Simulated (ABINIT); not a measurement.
# EuF2: single point with LDA

Crystal: EuF2.

```xyz
3
Lattice="0.0000 2.8447 2.8447 2.8447 0.0000 2.8447 2.8447 2.8447 0.0000" Properties=species:S:1:pos:R:3 pbc="T T T"
Eu    0.0000    0.0000    0.0000
F     4.2670    4.2670    4.2670
F     1.4223    1.4223    1.4223
```

The cell isn't the ideal one: cell relaxed.

```yaml
Program: ABINIT 10.8.3 (patched build)
Task: single point
Functional: LDA
Potentials_or_basis: JTH PAW LDA v2.0
Cutoff: 626 eV
k_mesh: 6 × 6 × 6
Occupations: fermi-dirac, width 0.05 eV
Spin: collinear spin, ferromagnetic start
Starting_moments: "[7.0, 0.0, 0.0] μB"
Fine-grid_cutoff: 1224.51 eV
```

```
Pressure                                              : -0.2 GPa
Band gap on the k mesh                                : none (metal or under the smearing width)
Net moment                                            : 6.99 μB per cell
Site moments                                          : Eu +6.76; F -0.01 μB
Valence electrons inside the program's atomic spheres : Eu 14.64; F 5.64
```

Levels at points of the mesh, in eV from the Fermi level:
Spin up:
| k point | band 16 | band 17 | band 18 | band 19 | band 20 | band 21 | band 22 | band 23 |
| --- | --- | --- | --- | --- | --- | --- | --- | --- |
| (0.00, 0.00, 0.00) | -0.30 | -0.27 | -0.27 | -0.27 | -0.24 | 1.94 | 1.94 | 5.01 |
| (0.50, 0.00, 0.00) | -0.30 | -0.26 | -0.26 | -0.17 | 2.15 | 2.15 | 2.45 | 2.98 |
| (0.50, 0.50, 0.00) | -0.31 | -0.27 | -0.27 | -0.13 | 0.11 | 2.30 | 3.56 | 4.99 |
Spin down:
| k point | band 10 | band 11 | band 12 | band 13 | band 14 | band 15 |
| --- | --- | --- | --- | --- | --- | --- |
| (0.00, 0.00, 0.00) | -7.38 | -7.38 | -7.38 | -0.32 | 2.88 | 2.88 |
| (0.50, 0.00, 0.00) | -7.96 | -7.65 | -7.65 | 2.50 | 3.04 | 3.04 |
| (0.50, 0.50, 0.00) | -7.64 | -7.64 | -7.34 | 0.72 | 3.15 | 3.78 |

Run time: 33 s on 4 MPI ranks on Intel(R) Xeon(R) 6975P-C (Granite Rapids) (shared host), peak memory 0.56 GiB a rank.

Caveat: spin-orbit coupling is left out, which moves the levels of the heavy elements; a cell with one magnetic atom can't hold antiferromagnetic order, which such compounds often take; without U or exact exchange the f levels are misplaced, which can shift volumes. The state reached can hang on the start; a lower one may exist.
